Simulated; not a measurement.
# CdH6: one candidate of a structure search, part 2 of 4

Aim: relax a trial structure of CdH6 and see where it ends.

DFT PBE, scalar-relativistic, plane waves, PAW.

**3. Coarse relaxation**

The input, input.yaml:

```yaml
crystal:
  lattice:
    - [4.09845192, 0.0, 0.0]
    - [0.0, 4.09845192, 0.0]
    - [0.0, 0.0, 4.09845192]
  atoms:
    - { symbol: Cd, position: [0.0, 0.0, 0.0] }
    - { symbol: H, position: [0.80113411, 0.5, 0.5] }
    - { symbol: H, position: [0.19886589, 0.5, 0.5] }
    - { symbol: H, position: [0.5, 0.5, 0.80113411] }
    - { symbol: H, position: [0.5, 0.5, 0.19886589] }
    - { symbol: H, position: [0.5, 0.19886589, 0.5] }
    - { symbol: H, position: [0.5, 0.80113411, 0.5] }
basis:
  ecutwfc: 420
kpoints:
  mp_grid: { grid: [4, 4, 4] }
hamiltonian:
  xc: pbe
scf:
  occupations: { method: gaussian, width: 0.1 }
  lower_state_search: "off"
output:
  forces: true
  stress: true
  eigenvalues: true
relax:
  adjacent_minimum: "off"
  f_tol: 0.04
  max_steps: 70
  cell: { stress_tol: 0.4 }
```

The run is started by

```bash
> dft run input.yaml --threads 1 --pin off --max-ram 2560MiB --backend cpu --events-out ev --progress --plain --runs-dir out
```

Log:

```text
Warning: RAYON_NUM_THREADS=1 ignored (pool sized by the plan → 1); use --threads N
Engine: dft, x86_64-unknown-linux-gnu
Pseudopotentials: kind: paw
Pseudopotential: Cd, paw, valence charge 20, recommended cutoff 420 eV (normal), Cd.paw
Pseudopotential: H, paw, valence charge 1, recommended cutoff 420 eV (normal), H.paw
Functional definition: PBE
  parameter kappa = 0.804
  parameter beta = 0.06672455060314922
  exchange = pbe_x(kappa = kappa, mu = beta*pi^2/3)
  correlation = pbe_c(beta = beta)
Crystal: 7 atoms, lattice volume = 68.843 Å³
Basis set: ecut = 420 eV, 1357 PW (Γ), exchange–correlation on 60×60×60 points (8 copies of the dense FFT grid, shifted against one another)
Bands: 20, of which v1, the nominal top of the filled ones, is band 13 counted from 1 (12 counted from 0)
Symmetry: 48 space group operations
Space group: Pm-3m (ITA 221), of the structure as read, at distance tolerance 4.1e-5 Å
k-points: 10 of 64
Non-local potential: Cd, projectors of the file, l = 0: 3, l = 1: 2, l = 2: 2, l = 3: 1
Non-local potential: H, projectors of the file, l = 0: 2, l = 1: 1
PAW form: soft (Blöchl's): semilocal exchange-correlation on the pseudo side does not see the compensation charge
PAW one-centre angular grid: Cd, 590 points (default); XC on 64 Gauss nodes
PAW one-centre angular grid: H, 110 points (default); XC on 64 Gauss nodes
Initial density: superposition of atomic densities (neutral atoms: chi_scale 0, normalization atom), corrected by the library's trained network
Initial wavefunctions: pseudopotential atomic-orbital guess
Functional: x = pbe(κ = 0.804, μ = 0.2195149727645171), c = pbe(β = 0.06672455060314922)
SCF iter   1: F=—  HF=-8341.664912 eV  |F-HF|=—  |Δ(HF+E_count)|=         —  Δρ=7.90e-3  dr2=1.08e-1  ethr=1.77e-3  ⟨swp⟩=4.8  Hψ=839  notcnv=0  defer=5
preconditioner: auto → Resta (q_TF=auto, 2.320 Å⁻¹)  ε∞=4.0  [insulator: Δε(μ)=0.128 eV  Ē_g=11.045 eV  σ=0.100 eV  W_gap=0.60  n_scr=18 (ndim 8)  ℏωp=19.0 eV  f_vac=0.000  D(μ)=3.22/eV (n_scr^D=26)  ε∞_Penn≈4.0]
SCF iter   2: F=—  HF=-8341.637695 eV  |F-HF|=—  |Δ(HF+E_count)|=   2.72e-2  Δρ=3.46e-3  dr2=2.12e-2  ethr=4.15e-4  ⟨swp⟩=1.1  Hψ=284  notcnv=0  defer=7
preconditioner: auto → Kerker (q_TF=auto, 2.320 Å⁻¹)  [metal: Δε(μ)=0.062 eV  Ē_g=10.940 eV  σ=0.100 eV  W_gap=0.33  n_scr=18 (ndim 8)  ℏωp=19.0 eV  f_vac=0.000  D(μ)=4.27/eV (n_scr^D=32)]
SCF iter   3: F=—  HF=-8341.631965 eV  |F-HF|=—  |Δ(HF+E_count)|=   5.73e-3  Δρ=7.67e-4  dr2=2.53e-4  ethr=8.17e-5  ⟨swp⟩=2.0  Hψ=210  notcnv=0  defer=7
SCF iter   4: F=—  HF=-8341.632154 eV  |F-HF|=—  |Δ(HF+E_count)|=   1.89e-4  Δρ=3.44e-4  dr2=6.35e-5  ethr=9.71e-7  ⟨swp⟩=1.9  Hψ=232  notcnv=0  defer=8
SCF iter   5: F=—  HF=-8341.632245 eV  |F-HF|=—  |Δ(HF+E_count)|=   9.12e-5  Δρ=5.79e-5  dr2=2.56e-6  ethr=2.44e-7  ⟨swp⟩=2.0  Hψ=268  notcnv=0  defer=8
SCF iter   6: F=—  HF=-8341.632247 eV  |F-HF|=—  |Δ(HF+E_count)|=   1.95e-6  Δρ=2.06e-5  dr2=5.89e-7  ethr=9.85e-9  ⟨swp⟩=2.0  Hψ=270  notcnv=0  defer=8
SCF iter   7: F=-8341.632247 eV  HF=-8341.632247 eV  |F-HF|=7.99e-9  |Δ(HF+E_count)|=   3.03e-8  Δρ=3.28e-6  dr2=9.53e-9  ethr=3.85e-10  ⟨swp⟩=6.7  Hψ=840  notcnv=0
SCF 1 converged in 7 iterations: F = -8341.632247 eV  dr2 = 9.53e-9
relax step   1: F+E_penalty+E_count = -8341.63224696 eV  Δ(F+E_penalty+E_count) = +0.000e0 eV  max|allowed force component| = 1.348e0 eV/Å  Δτ_max = 0.0000 Å  P = -11.461 GPa  Ω = 68.843 Å³  (7 SCF iters, dr2 threshold 1.00e-7 eV, accepted)
Crystal: 7 atoms, lattice volume = 59.256 Å³
Basis set: ecut = 420 eV, 1189 PW (Γ), exchange–correlation on 60×60×60 points (8 copies of the dense FFT grid, shifted against one another)
Initial density: handed on by an earlier stage of this run
Initial wavefunctions: those handed on with the density
iter 1 solved again at ethr=9.27e-4 eV; its pass at ethr=3.10e-3 eV (dr2=2.41e-1 eV) is discarded
SCF iter   1: F=—  HF=-8344.379675 eV  |F-HF|=—  |Δ(HF+E_count)|=         —  Δρ=2.01e-2  dr2=2.42e-1  ethr=9.27e-4  ⟨swp⟩=1.2  Hψ=1184  notcnv=0
preconditioner: auto → Resta (q_TF=auto, 2.378 Å⁻¹)  ε∞=3.9  [insulator: Δε(μ)=0.454 eV  Ē_g=11.922 eV  σ=0.100 eV  W_gap=0.58  n_scr=18 (ndim 8)  ℏωp=20.5 eV  f_vac=0.000  D(μ)=3.75/eV (n_scr^D=32)  ε∞_Penn≈3.9]
SCF iter   2: F=—  HF=-8344.326251 eV  |F-HF|=—  |Δ(HF+E_count)|=   5.34e-2  Δρ=1.09e-2  dr2=7.30e-2  ethr=9.27e-4  ⟨swp⟩=2.0  Hψ=260  notcnv=0
SCF iter   3: F=—  HF=-8344.303570 eV  |F-HF|=—  |Δ(HF+E_count)|=   2.27e-2  Δρ=1.38e-3  dr2=5.50e-4  ethr=2.81e-4  ⟨swp⟩=1.9  Hψ=315  notcnv=0  defer=14
SCF iter   4: F=—  HF=-8344.303714 eV  |F-HF|=—  |Δ(HF+E_count)|=   1.43e-4  Δρ=4.83e-4  dr2=7.70e-5  ethr=2.12e-6  ⟨swp⟩=2.0  Hψ=297  notcnv=0  defer=14
SCF iter   5: F=—  HF=-8344.303794 eV  |F-HF|=—  |Δ(HF+E_count)|=   8.02e-5  Δρ=9.08e-5  dr2=3.96e-6  ethr=2.96e-7  ⟨swp⟩=2.1  Hψ=270  notcnv=0  defer=14
SCF iter   6: F=-8344.303798 eV  HF=-8344.303798 eV  |F-HF|=1.58e-7  |Δ(HF+E_count)|=   3.87e-6  Δρ=1.37e-5  dr2=8.81e-8  ethr=2.69e-9  ⟨swp⟩=8.3  Hψ=978  notcnv=0
SCF 2 converged in 6 iterations: F = -8344.303798 eV  dr2 = 8.81e-8
relax step   2: F+E_penalty+E_count = -8344.30379804 eV  Δ(F+E_penalty+E_count) = -2.672e0 eV  max|allowed force component| = 2.315e0 eV/Å  Δτ_max = 0.1780 Å  P = -9.155 GPa  Ω = 59.256 Å³  energy of the carried Pulay correction = +8.541e-3 eV  (6 SCF iters, dr2 threshold 7.00e-7 eV, accepted)
Crystal: 7 atoms, lattice volume = 56.084 Å³
Basis set: ecut = 420 eV, 1045 PW (Γ), exchange–correlation on 60×60×60 points (8 copies of the dense FFT grid, shifted against one another)
SCF iter   1: F=—  HF=-8347.367396 eV  |F-HF|=—  |Δ(HF+E_count)|=         —  Δρ=4.64e-2  dr2=8.89e-1  ethr=3.10e-3  ⟨swp⟩=5.0  Hψ=898  notcnv=0
preconditioner: auto → Resta (q_TF=auto, 2.400 Å⁻¹)  ε∞=3.4  [insulator: Δε(μ)=0.606 eV  Ē_g=13.510 eV  σ=0.100 eV  W_gap=0.83  n_scr=18 (ndim 8)  ℏωp=21.0 eV  f_vac=0.000  D(μ)=0.66/eV (n_scr^D=0)  ε∞_Penn≈3.4]
SCF iter   2: F=—  HF=-8347.196232 eV  |F-HF|=—  |Δ(HF+E_count)|=   1.71e-1  Δρ=2.53e-2  dr2=2.96e-1  ethr=3.10e-3  ⟨swp⟩=1.8  Hψ=303  notcnv=0  defer=2
SCF iter   3: F=—  HF=-8347.109785 eV  |F-HF|=—  |Δ(HF+E_count)|=   8.64e-2  Δρ=2.49e-3  dr2=4.94e-3  ethr=1.14e-3  ⟨swp⟩=2.2  Hψ=305  notcnv=0  defer=15
SCF iter   4: F=—  HF=-8347.110246 eV  |F-HF|=—  |Δ(HF+E_count)|=   4.61e-4  Δρ=1.71e-3  dr2=1.19e-3  ethr=1.90e-5  ⟨swp⟩=2.0  Hψ=273  notcnv=0  defer=17
SCF iter   5: F=—  HF=-8347.109994 eV  |F-HF|=—  |Δ(HF+E_count)|=   2.52e-4  Δρ=2.50e-4  dr2=1.97e-5  ethr=4.60e-6  ⟨swp⟩=2.0  Hψ=377  notcnv=0  defer=18
SCF iter   6: F=—  HF=-8347.110004 eV  |F-HF|=—  |Δ(HF+E_count)|=   9.80e-6  Δρ=5.57e-5  dr2=1.54e-6  ethr=7.56e-8  ⟨swp⟩=2.0  Hψ=256  notcnv=0  defer=18
SCF iter   7: F=-8347.110006 eV  HF=-8347.110006 eV  |F-HF|=3.15e-8  |Δ(HF+E_count)|=   2.05e-6  Δρ=6.90e-6  dr2=1.97e-8  ethr=2.69e-9  ⟨swp⟩=8.9  Hψ=891  notcnv=0
SCF 3 converged in 7 iterations: F = -8347.110006 eV  dr2 = 1.97e-8
relax step   3: F+E_penalty+E_count = -8347.11000583 eV  Δ(F+E_penalty+E_count) = -2.806e0 eV  max|allowed force component| = 1.588e0 eV/Å  Δτ_max = 0.1964 Å  P = +7.500 GPa  Ω = 56.084 Å³  energy of the carried Pulay correction = +1.166e-2 eV  (7 SCF iters, dr2 threshold 7.00e-7 eV, accepted)
[... from here on, the SCF cycles and remarks between the steps are left out ...]
relax step   4: F+E_penalty+E_count = -8340.04487515 eV  Δ(F+E_penalty+E_count) = +7.065e0 eV  max|allowed force component| = 2.594e1 eV/Å  Δτ_max = 0.1917 Å  P = +42.502 GPa  Ω = 60.748 Å³  energy of the carried Pulay correction = +7.128e-3 eV  (6 SCF iters, dr2 threshold 7.00e-7 eV, rejected (line search))
relax step   5: F+E_penalty+E_count = -8347.43459150 eV  Δ(F+E_penalty+E_count) = -3.246e-1 eV  max|allowed force component| = 1.368e0 eV/Å  Δτ_max = 0.0179 Å  P = +5.907 GPa  Ω = 60.383 Å³  energy of the carried Pulay correction = +7.470e-3 eV  (8 SCF iters, accepted)
relax step   6: F+E_penalty+E_count = -8347.77472265 eV  Δ(F+E_penalty+E_count) = -3.401e-1 eV  max|allowed force component| = 6.890e-1 eV/Å  Δτ_max = 0.0270 Å  P = +6.021 GPa  Ω = 65.077 Å³  energy of the carried Pulay correction = +3.208e-3 eV  (6 SCF iters, dr2 threshold 7.00e-7 eV, accepted)
relax step   7: F+E_penalty+E_count = -8348.08141508 eV  Δ(F+E_penalty+E_count) = -3.067e-1 eV  max|allowed force component| = 6.444e-1 eV/Å  Δτ_max = 0.0363 Å  P = +6.487 GPa  Ω = 72.697 Å³  energy of the carried Pulay correction = -3.107e-3 eV  (5 SCF iters, dr2 threshold 7.00e-7 eV, accepted)
relax step   8: F+E_penalty+E_count = -8348.31230237 eV  Δ(F+E_penalty+E_count) = -2.309e-1 eV  max|allowed force component| = 1.320e0 eV/Å  Δτ_max = 0.0244 Å  P = +4.988 GPa  Ω = 83.646 Å³  energy of the carried Pulay correction = -1.108e-2 eV  (6 SCF iters, dr2 threshold 7.00e-7 eV, accepted)
relax step   9: F+E_penalty+E_count = -8348.54078688 eV  Δ(F+E_penalty+E_count) = -2.285e-1 eV  max|allowed force component| = 7.020e-3 eV/Å  Δτ_max = 0.0009 Å  P = +1.445 GPa  Ω = 95.582 Å³  energy of the carried Pulay correction = -1.858e-2 eV  (6 SCF iters, dr2 threshold 7.00e-7 eV, accepted)
relax step  10: F+E_penalty+E_count = -8348.57736390 eV  Δ(F+E_penalty+E_count) = -3.658e-2 eV  max|allowed force component| = 6.701e-2 eV/Å  Δτ_max = 0.0146 Å  P = -0.346 GPa  Ω = 108.243 Å³  energy of the carried Pulay correction = -2.546e-2 eV  (6 SCF iters, dr2 threshold 7.00e-7 eV, accepted)
relax step  11: F+E_penalty+E_count = -8348.58234994 eV  Δ(F+E_penalty+E_count) = -4.986e-3 eV  max|allowed force component| = 1.134e-2 eV/Å  Δτ_max = 0.0042 Å  P = +0.076 GPa  Ω = 105.102 Å³  energy of the carried Pulay correction = -2.384e-2 eV  (5 SCF iters, dr2 threshold 2.81e-7 eV, accepted)
relax step  12: F+E_penalty+E_count = -8348.71801569 eV  Δ(F+E_penalty+E_count) = -1.357e-1 eV  max|allowed force component| = 1.008e-2 eV/Å  Δτ_max = 0.0000 Å  P = +1.508 GPa  Ω = 105.102 Å³  stress off target by 1.51e0 GPa  SCF on the basis re-selected at this cell (its energy is not comparable with the rows above)  (6 SCF iters)
relax step  13: F+E_penalty+E_count = -8348.78109615 eV  Δ(F+E_penalty+E_count) = -6.308e-2 eV  max|allowed force component| = 2.350e-3 eV/Å  Δτ_max = 0.0087 Å  P = +1.114 GPa  Ω = 113.899 Å³  energy of the carried Pulay correction = -8.646e-3 eV  (6 SCF iters, dr2 threshold 7.00e-7 eV, accepted)
relax step  14: F+E_penalty+E_count = -8348.84111313 eV  Δ(F+E_penalty+E_count) = -6.002e-2 eV  max|allowed force component| = 7.013e-2 eV/Å  Δτ_max = 0.0133 Å  P = +0.730 GPa  Ω = 128.572 Å³  energy of the carried Pulay correction = -2.860e-2 eV  (6 SCF iters, dr2 threshold 7.00e-7 eV, accepted)
relax step  15: F+E_penalty+E_count = -8348.85676585 eV  Δ(F+E_penalty+E_count) = -1.565e-2 eV  max|allowed force component| = 7.615e-2 eV/Å  Δτ_max = 0.0116 Å  P = +0.182 GPa  Ω = 144.451 Å³  energy of the carried Pulay correction = -5.246e-2 eV  (6 SCF iters, dr2 threshold 7.00e-7 eV, accepted)
relax step  16: F+E_penalty+E_count = -8348.85393017 eV  Δ(F+E_penalty+E_count) = +2.836e-3 eV  max|allowed force component| = 2.206e-2 eV/Å  Δτ_max = 0.0010 Å  P = -0.020 GPa  Ω = 147.617 Å³  energy of the carried Pulay correction = -5.670e-2 eV  (6 SCF iters, dr2 threshold 3.62e-7 eV, accepted)
Basis set: ecut = 420 eV, 2897 PW (Γ), exchange–correlation on 72×72×72 points (8 copies of the dense FFT grid, shifted against one another)
iter 1 solved again at ethr=1.33e-6 eV; its pass at ethr=3.10e-3 eV (dr2=3.47e-4 eV) is discarded
SCF iter   1: F=—  HF=-8348.910058 eV  |F-HF|=—  |Δ(HF+E_count)|=         —  Δρ=1.57e-3  dr2=3.73e-4  ethr=1.33e-6  ⟨swp⟩=3.0  Hψ=1359  notcnv=0
preconditioner: auto → Resta (q_TF=auto, 2.043 Å⁻¹)  ε∞=2.3  [insulator: Δε(μ)=3.256 eV  Ē_g=11.200 eV  σ=0.100 eV  W_gap=1.00  n_scr=18 (ndim 8)  ℏωp=13.0 eV  f_vac=0.261  D(μ)=0.00/eV (n_scr^D=0)  ε∞_Penn≈2.3]
SCF iter   2: F=—  HF=-8348.924685 eV  |F-HF|=—  |Δ(HF+E_count)|=   1.46e-2  Δρ=8.01e-4  dr2=9.60e-5  ethr=1.33e-6  ⟨swp⟩=2.0  Hψ=353  notcnv=0
SCF iter   3: F=—  HF=-8348.930144 eV  |F-HF|=—  |Δ(HF+E_count)|=   5.46e-3  Δρ=1.55e-4  dr2=8.96e-6  ethr=3.69e-7  ⟨swp⟩=2.5  Hψ=330  notcnv=0
SCF iter   4: F=—  HF=-8348.930269 eV  |F-HF|=—  |Δ(HF+E_count)|=   1.24e-4  Δρ=1.50e-5  dr2=1.89e-7  ethr=3.45e-8  ⟨swp⟩=2.0  Hψ=320  notcnv=0
SCF iter   5: F=—  HF=-8348.930278 eV  |F-HF|=—  |Δ(HF+E_count)|=   9.58e-6  Δρ=3.62e-6  dr2=1.33e-8  ethr=7.25e-10  ⟨swp⟩=2.0  Hψ=240  notcnv=0
SCF iter   6: F=-8348.930278 eV  HF=-8348.930278 eV  |F-HF|=7.86e-10  |Δ(HF+E_count)|=   2.41e-8  Δρ=1.17e-6  dr2=3.26e-9  ethr=1.72e-11  ⟨swp⟩=5.2  Hψ=713  notcnv=0
SCF 17 converged in 6 iterations: F = -8348.930278 eV  dr2 = 3.26e-9
relax step  17: F+E_penalty+E_count = -8348.93027836 eV  Δ(F+E_penalty+E_count) = -7.635e-2 eV  max|allowed force component| = 2.369e-2 eV/Å  Δτ_max = 0.0000 Å  P = +0.350 GPa  Ω = 147.617 Å³  stress off target by 3.50e-1 GPa  SCF on the basis re-selected at this cell (its energy is not comparable with the rows above)  (6 SCF iters)
basis re-selected at this cell: Δ(F+E_penalty+E_count) = -7.635e-2 eV, ΔP = +0.369 GPa vs the last step (what re-selecting the basis moved, of the pressure what is left beyond the Pulay correction that the steps carried, after the strain that the cell walked since its last selection, with what the two solves' SCF thresholds leave and, on support functions, any second-order correction that the steps lacked; it is no measure of the basis error at this ecutwfc). The dense FFT grid was sized anew with the basis: this SCF ran on 36×36×36 points, the steps before it on 32×32×32, so part of this shift can come from that change (see relax.cell in the input reference). This SCF's stress stands 3.50e-1 GPa from its target on what of the cell is left free (relax.cell.stress_tol is 4.00e-1 GPa) and its largest allowed force component is 2.37e-2 eV/Å (relax.f_tol is 4.00e-2 eV/Å): within both
SCF converged after 6 iterations
Free energy (F): -8348.930278 eV
Harris-Foulkes:  -8348.930278 eV  (|F-HF|=7.86e-10)
Internal energy: -8348.930278 eV  (E = F + TS)
E sigma→0 (E₀):  -8348.930278 eV
Fermi energy:    0.085008 eV
--- Per-component energies (eV) ---
  E_band       = -710.157460
  E_kinetic    = 586.289584
  E_local      = -5326.046092  (includes V_loc(G=0)·N_el)
  E_nonlocal   = 41.759875
  E_hartree    = 2410.202362
  E_xc         = -228.323950
  E_vxc        = -287.541585  (∫ρ·V_xc dr)
  E_paw        = -4086.549023  (= ΣΔE_a)
  E_vpaw       = -545.016130  (= ΣTr[D̂ρ^β])
  E_aug_tail   = -0.007458  (compensation charges beyond the density's cutoff)
  E_ewald      = -1746.255576
  E_smearing   = -0.000000  (= −TS)
  E_closure    = 0.000000  (closes the sum)
  Σ components = -8348.930278   (vs F -8348.930278, Δ=0.00e0)
--- Forces (eV/Å), atoms counted from 1 ---
  atom   1  Cd     0.00000000    -0.00000000    -0.00000000
  atom   2  H      0.02368858    -0.00000000     0.00000000
  atom   3  H     -0.02368858     0.00000000    -0.00000000
  atom   4  H     -0.00000000    -0.00000000     0.02368858
  atom   5  H      0.00000000     0.00000000    -0.02368858
  atom   6  H      0.00000000    -0.02368858    -0.00000000
  atom   7  H     -0.00000000     0.02368858     0.00000000
  max |Σ_I F_I| component: 3.47e-18 eV/Å
--- Stress (GPa, compression-positive) ---
        0.349787       0.000000      -0.000000
        0.000000       0.349787      -0.000000
       -0.000000      -0.000000       0.349787
  P = ⅓ Tr σ = 0.3498 GPa (3.498 kbar)
--- Band table (eV; the first three rows and the last of 10) ---
  k-point 0: bands = ["-102.1631", "-63.2217", "-63.2217", "-63.2217", "-8.0550", "-8.0550", "-8.0335", "-8.0335", "-8.0335", "-7.6248", "-6.7825", "-6.7825", "-1.8515", "2.6518", "2.6518", "2.6518", "5.9654", "5.9654", "5.9654", "6.2221"]
  k-point 1: bands = ["-102.1631", "-63.2217", "-63.2217", "-63.2217", "-8.0500", "-8.0484", "-8.0355", "-8.0355", "-8.0333", "-7.5141", "-6.8890", "-6.7839", "-1.9245", "2.5623", "2.9591", "2.9591", "4.9102", "5.3188", "5.3188", "6.2723"]
  k-point 2: bands = ["-102.1631", "-63.2217", "-63.2217", "-63.2217", "-8.0451", "-8.0422", "-8.0375", "-8.0375", "-8.0332", "-7.3252", "-7.0743", "-6.7854", "-1.9935", "2.4956", "3.5696", "3.5696", "4.3559", "4.3559", "4.4112", "5.8437"]
  k-point 9: bands = ["-102.1631", "-63.2217", "-63.2217", "-63.2217", "-8.0647", "-8.0647", "-8.0647", "-8.0264", "-8.0264", "-6.9862", "-6.9862", "-6.9862", "-1.5781", "1.7492", "1.7551", "1.7551", "1.7551", "7.6047", "7.6047", "7.6047"]
--- Relaxed structure (15 steps of the walk, 14 accepted, 2 SCFs on fresh bases) ---
  F+E_penalty+E_count = -8348.93027836 eV   max|allowed force component| = 2.369e-2 eV/Å   (the final SCF, on the basis selected at the relaxed cell)
  cell:  # Å, volume = 147.6167 Å³
    - [5.285001627292819, -5.9944569519052716e-33, -3.8518598887744683e-34]
    - [-6.459890021798852e-33, 5.285001627292819, -1.2839532962581572e-34]
    - [-2.567906592516321e-34, -1.2839532962581572e-34, 5.285001627292819]
  atoms:
    - { symbol: Cd, position: [1.9613709848905023e-18, -3.144240191577856e-18, -1.1072865097744127e-18] }
    - { symbol: H, position: [0.928994788616508, 0.5, 0.5] }
    - { symbol: H, position: [0.07100521138349182, 0.5, 0.5] }
    - { symbol: H, position: [0.5, 0.5, 0.928994788616508] }
    - { symbol: H, position: [0.5, 0.5, 0.07100521138349182] }
    - { symbol: H, position: [0.5, 0.07100521138349182, 0.5] }
    - { symbol: H, position: [0.5, 0.928994788616508, 0.5] }
```

Run time: 40 s. Hardware: 1 thread of Intel Xeon at 2.50GHz (Skylake/Cascade Lake), shared host; peak memory 0.38 GiB.

Step by step:

| step | energy from step 1 (eV/cell) | largest force component (eV/Å) | pressure (GPa) | volume (Å³) |
| --- | --- | --- | --- | --- |
| 1 | 0.0000 | 1.3475 | -11.46 | 68.84 |
| 2 | -2.6716 | 2.3151 | -9.15 | 59.26 |
| 3 | -5.4778 | 1.5878 | 7.50 | 56.08 |
| 4 | 1.5874 | 25.9418 | 42.50 | 60.75 |
| 5 | -5.8023 | 1.3681 | 5.91 | 60.38 |
| 6 | -6.1425 | 0.6890 | 6.02 | 65.08 |
| 7 | -6.4492 | 0.6444 | 6.49 | 72.70 |
| 8 | -6.6801 | 1.3203 | 4.99 | 83.65 |
| 9 | -6.9085 | 0.0070 | 1.44 | 95.58 |
| 10 | -6.9451 | 0.0670 | -0.35 | 108.24 |
| 11 | -6.9501 | 0.0113 | 0.08 | 105.10 |
| 12 | -7.0858 | 0.0101 | 1.51 | 105.10 |
| 13 | -7.1488 | 0.0024 | 1.11 | 113.90 |
| 14 | -7.2089 | 0.0701 | 0.73 | 128.57 |
| 15 | -7.2245 | 0.0761 | 0.18 | 144.45 |
| 16 | -7.2217 | 0.0221 | -0.02 | 147.62 |
| 17 | -7.2980 | 0.0237 | 0.35 | 147.62 |

Step 1 is the start. Steps 12, 17 each repeat the geometry before them on a plane-wave basis chosen anew, so the energy can jump there without any move. Step 4 was tried and not accepted. The walk judges its steps with a correction for the finite basis (Pulay term) that this column leaves out, so accepted steps can climb here and lower ones be refused.

|  | before | after | change |
| --- | --- | --- | --- |
| a (Å) | 4.098 | 5.285 | +29.0 % |
| b (Å) | 4.098 | 5.285 | +29.0 % |
| c (Å) | 4.098 | 5.285 | +29.0 % |
| volume (Å³/atom) | 9.83 | 21.09 | +114.4 % |
| shortest distance (Å) | 1.630 | 0.751 | -54.0 % |
| space group (0.01 Å) | Pm-3m | Pm-3m | same |

The end holds layers, chains or molecules that no bond joins, and this functional has no dispersion term, so the space between them comes out too large.

The run keeps the 48 symmetry operations of the start, so it could not have lowered the symmetry.

[end of part 2 of 4]
